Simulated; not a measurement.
# Ba: energy over two strains, part 2 of 3

How does the energy of Ba (Fm-3m, No. 225; 1 atom in the cell) change over two coordinates at once? A grid of runs gives the map.

DFT PBEsol, scalar-relativistic, plane waves, PAW.

## (4) Relaxation repeated from the new cell

The input, input.yaml:

```yaml
crystal:
  lattice:
    - [0.0, 3.081448199, 3.081448199]
    - [3.081448199, 0.0, 3.081448199]
    - [3.081448199, 3.081448199, 0.0]
  atoms:
    - { symbol: Ba, position: [0.0, 0.0, 0.0] }
basis:
  ecutwfc: 420
kpoints:
  mp_grid: { grid: [12, 12, 12] }
hamiltonian:
  xc: pbesol
  pseudopotentials: { kind: paw }
scf:
  occupations: { method: gaussian, width: 0.1 }
output:
  forces: true
  stress: true
  eigenvalues: true
  write_density: true
  write_potential: true
  elf: true
  volumetric_format: npy
relax:
  adjacent_minimum: "off"
  f_tol: 0.005
  max_steps: 80
  cell: { stress_tol: 0.05 }
```

Run with:

```console
dft run input.yaml --threads 1 --pin off --max-ram 2048MiB --backend cpu --events-out ev --progress --plain --runs-dir out
```

Log (excerpt; [...] marks lines left out):

```text
Warning: RAYON_NUM_THREADS=1 ignored (pool sized by the plan → 1); use --threads N
[...]
Pseudopotentials: kind: paw
Pseudopotential: Ba, paw, valence charge 10, recommended cutoff 420 eV (normal), Ba.paw
Functional definition: PBEsol
[...]
Crystal: 1 atoms, lattice volume = 58.519 Å³
Basis set: ecut = 420 eV, 1139 PW (Γ), exchange–correlation on 60×60×60 points (8 copies of the dense FFT grid, shifted against one another)
[...]
  k-point 0: bands = ["-22.4151", "-7.2987", "-7.2987", "-7.2987", "3.4944", "8.1728", "8.1728", "8.1728", "9.8912"]
[...]
--- Relaxed structure (1 steps of the walk, 1 accepted, 1 SCFs on fresh bases) ---
  F+E_penalty+E_count = -5862.59647426 eV   max|allowed force component| = 0.000e0 eV/Å   (the final SCF, on the basis selected at the relaxed cell)
  cell:  # Å, volume = 58.5187 Å³
    - [0.0, 3.081448199, 3.081448199]
    - [3.081448199, 0.0, 3.081448199]
    - [3.081448199, 3.081448199, 0.0]
  atoms:
    - { symbol: Ba, position: [0.0, 0.0, 0.0] }
```

It took 11 s on 1 thread of Arm Neoverse N1, shared host; peak memory 0.34 GiB.

Relaxation path:

| step | energy from step 1 (eV/cell) | largest force component (eV/Å) | pressure (GPa) | volume (Å³) |
| --- | --- | --- | --- | --- |
| 1 | 0.0000 | 0.0000 | 0.00 | 58.52 |
| 2 | 0.0000 | 0.0000 | 0.00 | 58.52 |

Step 1 is the start. Step 2 repeats the geometry before it on a plane-wave basis chosen anew for that cell, so its energy need not be comparable with the rows above.

Lengths and angles in the start's conventional setting:

|  | before | after | change |
| --- | --- | --- | --- |
| a (Å) | 6.163 | 6.163 | 0.0 % |
| b (Å) | 6.163 | 6.163 | 0.0 % |
| c (Å) | 6.163 | 6.163 | 0.0 % |
| volume (Å³/atom) | 58.52 | 58.52 | 0.0 % |
| shortest distance (Å) | 4.358 | 4.358 | 0.0 % |
| space group (0.01 Å) | Fm-3m | Fm-3m | same |

The run keeps the 48 symmetry operations of the start, so it could not have lowered the symmetry.

The maps below are laid out on this run's own conventional cell (a, b, c = 6.163, 6.163, 6.163 Å).

Density in a lattice plane of the grid's cell (edges 6.16 and 6.16 Å, at 0.000 of the third edge), which holds Ba.

Ten even steps from ' ' (0.04 e/Å³) to '@' (1.35 e/Å³):
```
==**@@%%==..                          ..==%%@@**
@@@@%%++::                              ::++%%@@
****==::..                              ..::==**
::::..                                      ..::
                                                
                    ..::::::..                  
                ..::==******==::..              
                ::++%%@@@@@@%%++::              
              ..==%%@@**==**@@%%==..            
              ..++@@%%--..--%%@@++..            
              ..==%%@@**==**@@%%==..            
                ::++%%@@@@@@%%++::              
                ..::==******==::..              
                    ..::::::..                  
                                                
::::..                                      ..::
****==::..                              ..::==**
@@@@%%++::                              ::++%%@@
==**@@%%==..                          ..==%%@@**
..--%%@@++..                          ..++@@%%--
```
Columns run along the first of these edges and rows up along the second, over one cell in 24 and 20 even steps from the bottom left corner. Atoms in the plane (fractional): Ba at (0.00, 0.00), Ba at (0.50, 0.50).

ELF in the same plane.

Ten even steps from '0' (0.04) to '9' (0.87):
```
027985112466666421158972
889973012455555421037998
999731012333333321013799
664210011111111111001246
111000100011111000100011
111111001246664210011111
333321013799999731012333
555421037998889973012455
666421158972027985112466
666421159950005995112466
666421158972027985112466
555421037998889973012455
333321013799999731012333
111111001246664210011111
111000100011111000100011
664210011111111111001246
999731012333333321013799
889973012455555421037998
027985112466666421158972
005995112466666421159950
```
Columns run along the first of these edges and rows up along the second, over one cell in 24 and 20 even steps from the bottom left corner. Atoms in the plane (fractional): Ba at (0.00, 0.00), Ba at (0.50, 0.50).

Both are smooth fields of the valence electrons: close to the nuclei they are not physical.

The highest ELF values outside the cores: 0.62 between the atoms, 3.1 Å from Ba.

## (5) Variant: xc_grid 2, ecutrho_ratio 12

input.yaml, as its differences from that of step 4:

```diff
@@ -9,2 +9,4 @@
   ecutwfc: 420
+  xc_grid: 2
+  ecutrho_ratio: 12
 kpoints:
@@ -18,12 +20,3 @@
   forces: true
+  eigenvalues: true
   stress: true
-  eigenvalues: true
-  write_density: true
-  write_potential: true
-  elf: true
-  volumetric_format: npy
-relax:
-  adjacent_minimum: "off"
-  f_tol: 0.005
-  max_steps: 80
-  cell: { stress_tol: 0.05 }
```

Run with:

```console
dft run input.yaml --threads 1 --pin off --max-ram 2048MiB --backend cpu --events-out ev --progress --plain --runs-dir out
```

Log (excerpt; [...] marks lines left out):

```text
Warning: RAYON_NUM_THREADS=1 ignored (pool sized by the plan → 1); use --threads N
[...]
[... 3 set-up lines as earlier in the session ...]
[...]
Crystal: 1 atoms, lattice volume = 58.519 Å³
Basis set: ecut = 420 eV, 1139 PW (Γ), exchange–correlation on 108×108×108 points (8 copies of the dense FFT grid, shifted against one another)
[...]
Fermi energy:    6.323416 eV
[...]
--- Forces (eV/Å), atoms counted from 1 ---
  atom   1  Ba     0.00000000     0.00000000     0.00000000
[...]
--- Stress (GPa, compression-positive) ---
       -0.001331      -0.000000       0.000000
       -0.000000      -0.001331      -0.000000
        0.000000       0.000000      -0.001331
  P = ⅓ Tr σ = -0.0013 GPa (-0.013 kbar)
--- Band table (eV; the first three rows and the last of 72) ---
  k-point 0: bands = ["-22.4150", "-7.2986", "-7.2986", "-7.2986", "3.4944", "8.1728", "8.1728", "8.1728", "9.8913"]
[...]
```

It took 5.3 s on 1 thread of Arm Neoverse N1, shared host; peak memory 0.44 GiB.

```
    run     ending  energy change  pressure (GPa)  gap (eV)  force (eV/Å)  cycles   time
 step 4  converged              0             0.0      0.00          0.00       -   11 s
variant  converged   0.0 meV/atom             0.0      0.00          0.00       6  5.3 s
```

Changing the numerical grids leaves the energy as it was (0.0 meV/atom).

## (6) The zero of the map

input.yaml, as its differences from that of step 4:

```diff
@@ -15,3 +15,3 @@
 scf:
-  occupations: { method: gaussian, width: 0.1 }
+  occupations: { method: gaussian, width: 0.15 }
 output:
@@ -24,6 +24 @@
   volumetric_format: npy
-relax:
-  adjacent_minimum: "off"
-  f_tol: 0.005
-  max_steps: 80
-  cell: { stress_tol: 0.05 }
```

Run with:

```console
dft run input.yaml --threads 1 --pin off --max-ram 2048MiB --backend cpu --events-out ev --progress --plain --runs-dir out
```

Log (excerpt; [...] marks lines left out):

```text
[...]
SCF converged after 6 iterations
Free energy (F): -5862.601557 eV
[...]
E sigma→0 (E₀):  -5862.592508 eV
Entropy (-TS):   -0.018098 eV (-18.098 meV/atom)
Fermi energy:    6.324134 eV
[...]
--- Forces (eV/Å), atoms counted from 1 ---
  atom   1  Ba    -0.00000000    -0.00000000     0.00000000
[...]
--- Stress (GPa, compression-positive) ---
       -0.009861       0.000000      -0.000000
        0.000000      -0.009861      -0.000000
       -0.000000      -0.000000      -0.009861
  P = ⅓ Tr σ = -0.0099 GPa (-0.099 kbar)
--- Band table (eV; the first three rows and the last of 72) ---
  k-point 0: bands = ["-22.4132", "-7.2970", "-7.2970", "-7.2970", "3.4946", "8.1737", "8.1737", "8.1737", "9.8922"]
[...]
```

Run time: 5.9 s. Hardware: 1 thread of Arm Neoverse N1, shared host; peak memory 0.33 GiB.

Axes a, b and c in the maps are those of this run's conventional cell (a, b, c = 6.163, 6.163, 6.163 Å).

Density in a lattice plane of the grid's cell (edges 6.16 and 6.16 Å, at 0.000 of the third edge), which holds Ba.

Ten even steps from '0' (0.04 e/Å³) to '9' (1.35 e/Å³):
```
469841000000000000014896
998520000000000000002589
664210000000000000001246
221000000000000000000012
000000000000000000000000
000000000012221000000000
000000001246664210000000
000000002589998520000000
000000014896469841000000
000000015983138951000000
000000014896469841000000
000000002589998520000000
000000001246664210000000
000000000012221000000000
000000000000000000000000
221000000000000000000012
664210000000000000001246
998520000000000000002589
469841000000000000014896
138951000000000000015983
```
Columns run along the first of these edges and rows up along the second, over one cell in 24 and 20 even steps from the bottom left corner. Atoms in the plane (fractional): Ba at (0.00, 0.00), Ba at (0.50, 0.50).

ELF in the same plane.

Values, 12 rows by 12 columns:
```
0.51 0.82 0.71 0.13 0.25 0.51 0.55 0.51 0.25 0.13 0.71 0.82
0.82 0.71 0.28 0.10 0.24 0.25 0.23 0.25 0.24 0.11 0.28 0.71
0.19 0.13 0.10 0.14 0.10 0.13 0.19 0.13 0.11 0.14 0.11 0.13
0.23 0.25 0.24 0.10 0.28 0.71 0.82 0.71 0.28 0.11 0.24 0.25
0.55 0.51 0.25 0.13 0.71 0.82 0.51 0.82 0.71 0.13 0.25 0.51
0.62 0.55 0.23 0.19 0.82 0.51 0.04 0.51 0.82 0.19 0.23 0.55
0.55 0.51 0.25 0.13 0.71 0.82 0.51 0.82 0.71 0.13 0.25 0.51
0.23 0.25 0.24 0.11 0.28 0.71 0.82 0.71 0.28 0.10 0.24 0.25
0.19 0.13 0.11 0.14 0.11 0.13 0.19 0.13 0.10 0.14 0.10 0.13
0.82 0.71 0.28 0.11 0.24 0.25 0.23 0.25 0.24 0.10 0.28 0.71
0.51 0.82 0.71 0.13 0.25 0.51 0.55 0.51 0.25 0.13 0.71 0.82
0.04 0.51 0.82 0.19 0.23 0.55 0.62 0.55 0.23 0.19 0.82 0.51
```
Columns run along the first of these edges and rows up along the second, over one cell in 12 and 12 even steps from the bottom left corner. Atoms in the plane (fractional): Ba at (0.00, 0.00), Ba at (0.50, 0.50).

Both are smooth fields of the valence electrons: close to the nuclei they are not physical.

Maxima of ELF outside the ion cores: 0.62 between the atoms, 3.1 Å from Ba.

## (7) The grid

The energy is mapped over two homogeneous strains (x along [1 0 0], y along [0 1 0], z along [0 0 1] of the conventional cell).

The axes are (1) engineering shear strain xz: 7 values from −22.0 %; (2) engineering shear strain yz: 7 values from −22.0 %.

Nothing else is relaxed (symmetry fixes all fractional coordinates). Energies count from the relaxed crystal. Points are written as (first, second).

Below, 8 of the grid's runs; all are launched alike.

## (8) Point (−7.3 %, −7.3 %)

The input, input.yaml:

```yaml
crystal:
  lattice:
    - [-0.1129350765, 2.9685131225, 2.9685131225]
    - [2.9685131225, -0.1129350765, 2.9685131225]
    - [3.081448199, 3.081448199, -0.225870153]
  atoms:
    - { symbol: Ba, position: [0.0, 0.0, 0.0] }
basis:
  ecutwfc: 420
kpoints:
  mp_grid: { grid: [12, 12, 12] }
hamiltonian:
  xc: pbesol
  pseudopotentials: { kind: paw }
scf:
  occupations: { method: gaussian, width: 0.15 }
output:
  forces: true
  stress: true
  eigenvalues: true
```

Run with:

```console
dft run input.yaml --threads 1 --pin off --max-ram 2048MiB --backend cpu --events-out ev --progress --plain --runs-dir out
```

Log (excerpt; [...] marks lines left out):

```text
Warning: RAYON_NUM_THREADS=1 ignored (pool sized by the plan → 1); use --threads N
[...]
[... 3 set-up lines as earlier in the session ...]
[...]
Crystal: 1 atoms, lattice volume = 58.361 Å³
Basis set: ecut = 420 eV, 1139 PW (Γ), exchange–correlation on 60×60×60 points (8 copies of the dense FFT grid, shifted against one another)
[...]
Fermi energy:    6.332577 eV
[...]
--- Forces (eV/Å), atoms counted from 1 ---
  atom   1  Ba     0.00000000    -0.00000000     0.00000000
[...]
--- Stress (GPa, compression-positive) ---
       -0.002097      -0.069633       0.747943
       -0.069633      -0.002097       0.747943
        0.747943       0.747943       0.133618
  P = ⅓ Tr σ = 0.0431 GPa (0.431 kbar)
--- Band table (eV; the first three rows and the last of 476) ---
  k-point 0: bands = ["-22.4031", "-7.3199", "-7.2739", "-7.2393", "3.5209", "7.7337", "8.0986", "8.6722", "9.9896"]
[...]
```

Wall time 28 s (1 thread of Arm Neoverse N1, shared host); peak memory 0.52 GiB.

Energy on the map's scale: 20 meV/atom.

## (9) Point (−22.0 %, −22.0 %)

input.yaml, as its differences from that of step 8:

```diff
@@ -2,5 +2,5 @@
   lattice:
-    - [-0.1129350765, 2.9685131225, 2.9685131225]
-    - [2.9685131225, -0.1129350765, 2.9685131225]
-    - [3.081448199, 3.081448199, -0.225870153]
+    - [-0.3389593019, 2.7424888971, 2.7424888971]
+    - [2.7424888971, -0.3389593019, 2.7424888971]
+    - [3.081448199, 3.081448199, -0.6779186038]
   atoms:
```

Run with:

```console
dft run input.yaml --threads 1 --pin off --max-ram 2048MiB --backend cpu --events-out ev --progress --plain --runs-dir out
```

Log (excerpt; [...] marks lines left out):

```text
[...]
SCF converged after 6 iterations
Free energy (F): -5862.430533 eV
[...]
E sigma→0 (E₀):  -5862.420491 eV
Entropy (-TS):   -0.020084 eV (-20.084 meV/atom)
Fermi energy:    6.443999 eV
[...]
--- Forces (eV/Å), atoms counted from 1 ---
  atom   1  Ba     0.00000000     0.00000000     0.00000000
[...]
--- Stress (GPa, compression-positive) ---
        0.086176      -0.704137       1.941858
       -0.704137       0.086176       1.941858
        1.941858       1.941858       1.176310
  P = ⅓ Tr σ = 0.4496 GPa (4.496 kbar)
--- Band table (eV; the first three rows and the last of 476) ---
  k-point 0: bands = ["-22.3189", "-7.2913", "-7.0741", "-6.9756", "3.7393", "7.0784", "7.6891", "9.8594", "10.6259"]
[...]
```

Run time: 27 s. Hardware: 1 thread of Arm Neoverse N1, shared host; peak memory 0.51 GiB.

Energy on the map's scale: 171 meV/atom.

## (10) Point (−14.7 %, −7.3 %)

input.yaml, as its differences from that of step 9:

```diff
@@ -2,5 +2,5 @@
   lattice:
-    - [-0.3389593019, 2.7424888971, 2.7424888971]
-    - [2.7424888971, -0.3389593019, 2.7424888971]
-    - [3.081448199, 3.081448199, -0.6779186038]
+    - [-0.2260242254, 2.9685131225, 2.9685131225]
+    - [2.8554239736, -0.1129350765, 2.8554239736]
+    - [3.081448199, 3.081448199, -0.3389593019]
   atoms:
```

Run with:

```console
dft run input.yaml --threads 1 --pin off --max-ram 2048MiB --backend cpu --events-out ev --progress --plain --runs-dir out
```

Log (excerpt; [...] marks lines left out):

```text
Warning: RAYON_NUM_THREADS=1 ignored (pool sized by the plan → 1); use --threads N
[...]
[... 3 set-up lines as earlier in the session ...]
[...]
Crystal: 1 atoms, lattice volume = 58.125 Å³
Basis set: ecut = 420 eV, 1139 PW (Γ), exchange–correlation on 60×60×60 points (8 copies of the dense FFT grid, shifted against one another)
[...]
Fermi energy:    6.345769 eV
[...]
--- Forces (eV/Å), atoms counted from 1 ---
  atom   1  Ba     0.00000000     0.00000000     0.00000000
[...]
--- Stress (GPa, compression-positive) ---
        0.219837      -0.143260       1.531234
       -0.143260      -0.184637       0.689639
        1.531234       0.689640       0.354214
  P = ⅓ Tr σ = 0.1298 GPa (1.298 kbar)
--- Band table (eV; the first three rows and the last of 868) ---
  k-point 0: bands = ["-22.3887", "-7.3178", "-7.2533", "-7.1754", "3.5610", "7.5198", "7.9712", "9.0112", "10.1226"]
[...]
```

Run time: 51 s. Hardware: 1 thread of Arm Neoverse N1, shared host; peak memory 0.7 GiB.

On the map this point reads 51 meV/atom.

## (11) Point (−22.0 %, −14.7 %)

input.yaml, as its differences from that of step 10:

```diff
@@ -2,5 +2,5 @@
   lattice:
-    - [-0.2260242254, 2.9685131225, 2.9685131225]
-    - [2.8554239736, -0.1129350765, 2.8554239736]
-    - [3.081448199, 3.081448199, -0.3389593019]
+    - [-0.3389593019, 2.8554239736, 2.8554239736]
+    - [2.7424888971, -0.2260242254, 2.7424888971]
+    - [3.081448199, 3.081448199, -0.5649835273]
   atoms:
```

Run with:

```console
dft run input.yaml --threads 1 --pin off --max-ram 2048MiB --backend cpu --events-out ev --progress --plain --runs-dir out
```

Log (excerpt; [...] marks lines left out):

```text
[...]
SCF converged after 6 iterations
Free energy (F): -5862.473193 eV
[...]
E sigma→0 (E₀):  -5862.463001 eV
Entropy (-TS):   -0.020384 eV (-20.384 meV/atom)
Fermi energy:    6.399056 eV
[...]
--- Forces (eV/Å), atoms counted from 1 ---
  atom   1  Ba     0.00000000     0.00000000     0.00000000
[...]
--- Stress (GPa, compression-positive) ---
        0.360246      -0.454407       2.212731
       -0.454407      -0.238919       1.234376
        2.212731       1.234376       0.880841
  P = ⅓ Tr σ = 0.3341 GPa (3.341 kbar)
--- Band table (eV; the first three rows and the last of 868) ---
  k-point 0: bands = ["-22.3479", "-7.3045", "-7.1602", "-7.0384", "3.6701", "7.2025", "7.7687", "9.5884", "10.4259"]
[...]
```

It took 50 s on 1 thread of Arm Neoverse N1, shared host; peak memory 0.7 GiB.

That is 128 meV/atom from the zero.

## (12) Grid point (−22.0 %, 0.0 %)

input.yaml, as its differences from that of step 11:

```diff
@@ -2,5 +2,5 @@
   lattice:
-    - [-0.3389593019, 2.8554239736, 2.8554239736]
-    - [2.7424888971, -0.2260242254, 2.7424888971]
-    - [3.081448199, 3.081448199, -0.5649835273]
+    - [-0.3389593019, 3.081448199, 3.081448199]
+    - [2.7424888971, 0.0, 2.7424888971]
+    - [3.081448199, 3.081448199, -0.3389593019]
   atoms:
```

Run with:

```console
dft run input.yaml --threads 1 --pin off --max-ram 2048MiB --backend cpu --events-out ev --progress --plain --runs-dir out
```

Log (excerpt; [...] marks lines left out):

```text
[...]
SCF converged after 6 iterations
Free energy (F): -5862.505210 eV
[...]
E sigma→0 (E₀):  -5862.494802 eV
Entropy (-TS):   -0.020817 eV (-20.817 meV/atom)
Fermi energy:    6.367455 eV
[...]
--- Forces (eV/Å), atoms counted from 1 ---
  atom   1  Ba    -0.00000000     0.00000000     0.00000000
[...]
--- Stress (GPa, compression-positive) ---
        0.620608      -0.000000       2.432811
        0.000000      -0.518499      -0.000000
        2.432811      -0.000000       0.620608
  P = ⅓ Tr σ = 0.2409 GPa (2.409 kbar)
--- Band table (eV; the first three rows and the last of 280) ---
  k-point 0: bands = ["-22.3717", "-7.2936", "-7.2614", "-7.0725", "3.6162", "7.3735", "7.7619", "9.4242", "10.2441"]
[...]
```

It took 18 s on 1 thread of Arm Neoverse N1, shared host; peak memory 0.41 GiB.

On the map this point reads 96 meV/atom.

## (13) The run at (−7.3 %, 0.0 %)

input.yaml, as its differences from that of step 12:

```diff
@@ -2,5 +2,5 @@
   lattice:
-    - [-0.3389593019, 3.081448199, 3.081448199]
-    - [2.7424888971, 0.0, 2.7424888971]
-    - [3.081448199, 3.081448199, -0.3389593019]
+    - [-0.1129350765, 3.081448199, 3.081448199]
+    - [2.9685131225, 0.0, 2.9685131225]
+    - [3.081448199, 3.081448199, -0.1129350765]
   atoms:
```

Run with:

```console
dft run input.yaml --threads 1 --pin off --max-ram 2048MiB --backend cpu --events-out ev --progress --plain --runs-dir out
```

Log (excerpt; [...] marks lines left out):

```text
[...]
SCF converged after 6 iterations
Free energy (F): -5862.591258 eV
[...]
E sigma→0 (E₀):  -5862.581941 eV
Entropy (-TS):   -0.018635 eV (-18.635 meV/atom)
Fermi energy:    6.328107 eV
[...]
--- Forces (eV/Å), atoms counted from 1 ---
  atom   1  Ba     0.00000000    -0.00000000     0.00000000
[...]
--- Stress (GPa, compression-positive) ---
        0.062945       0.000000       0.768819
        0.000000      -0.073795      -0.000000
        0.768819      -0.000000       0.062945
  P = ⅓ Tr σ = 0.0174 GPa (0.174 kbar)
--- Band table (eV; the first three rows and the last of 280) ---
  k-point 0: bands = ["-22.4081", "-7.3129", "-7.2929", "-7.2562", "3.5078", "7.8643", "8.1160", "8.5323", "9.9394"]
[...]
```

Wall time 17 s (1 thread of Arm Neoverse N1, shared host); peak memory 0.42 GiB.

Energy on the map's scale: 10 meV/atom.

[end of part 2 of 3]
